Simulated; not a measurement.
Geometry optimisation, DFT PBE-D3(BJ), scalar-relativistic, plane waves, PAW.

The input (input.yaml):

```yaml
crystal:
  lattice:
    - [7.16, 0.0, 0.0]
    - [0.0, 7.16, 0.0]
    - [0.0, 0.0, 7.16]
  atoms:
    - { symbol: Si, position: [0.255, 0.255, 0.255] }
    - { symbol: Si, position: [0.245, 0.745, 0.755] }
    - { symbol: Si, position: [0.755, 0.245, 0.745] }
    - { symbol: Si, position: [0.745, 0.755, 0.245] }
    - { symbol: Si, position: [0.992, 0.992, 0.992] }
    - { symbol: Si, position: [0.508, 0.008, 0.492] }
    - { symbol: Si, position: [0.492, 0.508, 0.008] }
    - { symbol: Si, position: [0.008, 0.492, 0.508] }
    - { symbol: O, position: [0.125, 0.125, 0.125] }
    - { symbol: O, position: [0.375, 0.875, 0.625] }
    - { symbol: O, position: [0.625, 0.375, 0.875] }
    - { symbol: O, position: [0.875, 0.625, 0.375] }
    - { symbol: O, position: [0.66, 0.66, 0.062] }
    - { symbol: O, position: [0.84, 0.34, 0.562] }
    - { symbol: O, position: [0.16, 0.84, 0.938] }
    - { symbol: O, position: [0.34, 0.16, 0.438] }
    - { symbol: O, position: [0.062, 0.66, 0.66] }
    - { symbol: O, position: [0.562, 0.84, 0.34] }
    - { symbol: O, position: [0.938, 0.16, 0.84] }
    - { symbol: O, position: [0.438, 0.34, 0.16] }
    - { symbol: O, position: [0.66, 0.062, 0.66] }
    - { symbol: O, position: [0.34, 0.562, 0.84] }
    - { symbol: O, position: [0.84, 0.938, 0.16] }
    - { symbol: O, position: [0.16, 0.438, 0.34] }
    - { symbol: H, position: [0.55686191, 0.48879248, 0.448859], spin: 1.0 }
magnetization:
  spin_polarized: true
basis:
  ecutwfc: 420.0
kpoints:
  mp_grid: { grid: [2, 2, 2] }
hamiltonian:
  xc: pbe
  dispersion: d3bj
  pseudopotentials: { kind: paw, paw: { folder: soft_1 } }
scf:
  occupations: { method: gaussian, width: 0.02 }
  lower_state_search: "off"
relax:
  f_tol: 0.03
  max_steps: 60
  adjacent_minimum: "off"
output:
  write_density: true
  write_potential: true
  elf: true
  volumetric_format: npy
```

Command:

```bash
$ dft run input.yaml --threads 4 --pin off --max-ram 10240MiB --backend cpu --events-out ev --progress --plain --runs-dir out
```

Where does it end, and by what steps?

It converged. Limits of this set-up: a small cell, in which the defect meets its images, a typed lattice constant that wasn't relaxed here. After 5 steps the energy has fallen by 5.488 eV; H25 moved furthest, 0.58 Å.

```
step  energy less start (eV)  largest force component (eV/Å)  accepted
   0                  0.0000                           2.383       yes
   1                 -3.6440                           1.533       yes
   2                 -5.2831                           0.484       yes
   3                 -5.4394                           0.255       yes
   4                 -5.4880                           0.031       yes
   5                 -5.4884                           0.010       yes
```

```xyz
25
Lattice="7.1600 0.0000 0.0000 0.0000 7.1600 0.0000 0.0000 0.0000 7.1600" Properties=species:S:1:pos:R:3
Si 2.014 1.993 1.984
Si 1.587 5.133 5.586
Si 5.617 1.569 5.120
Si 5.150 5.596 1.556
Si 7.310 7.291 7.280
Si 3.432 -0.146 3.717
Si 3.746 3.411 -0.157
Si -0.125 3.729 3.400
O 1.079 1.061 1.054
O 2.527 6.082 4.675
O 4.702 2.506 6.068
O 6.102 4.683 2.492
O 4.580 4.723 0.312
O 6.192 2.415 3.856
O 0.995 5.972 6.845
O 2.551 1.144 3.262
O 0.342 4.566 4.711
O 3.887 6.169 2.404
O 6.876 0.978 5.961
O 3.292 2.528 1.131
O 4.746 0.323 4.551
O 2.432 3.867 6.159
O 5.988 6.856 0.963
O 1.165 3.273 2.520
H 3.719 3.697 3.684
```

Whether the end is a true minimum wasn't checked by a vibrational analysis.

The run took 23 s on 4 threads of Intel(R) Xeon(R) 6975P-C (Granite Rapids), on a shared host, peak memory 1.2 GiB.
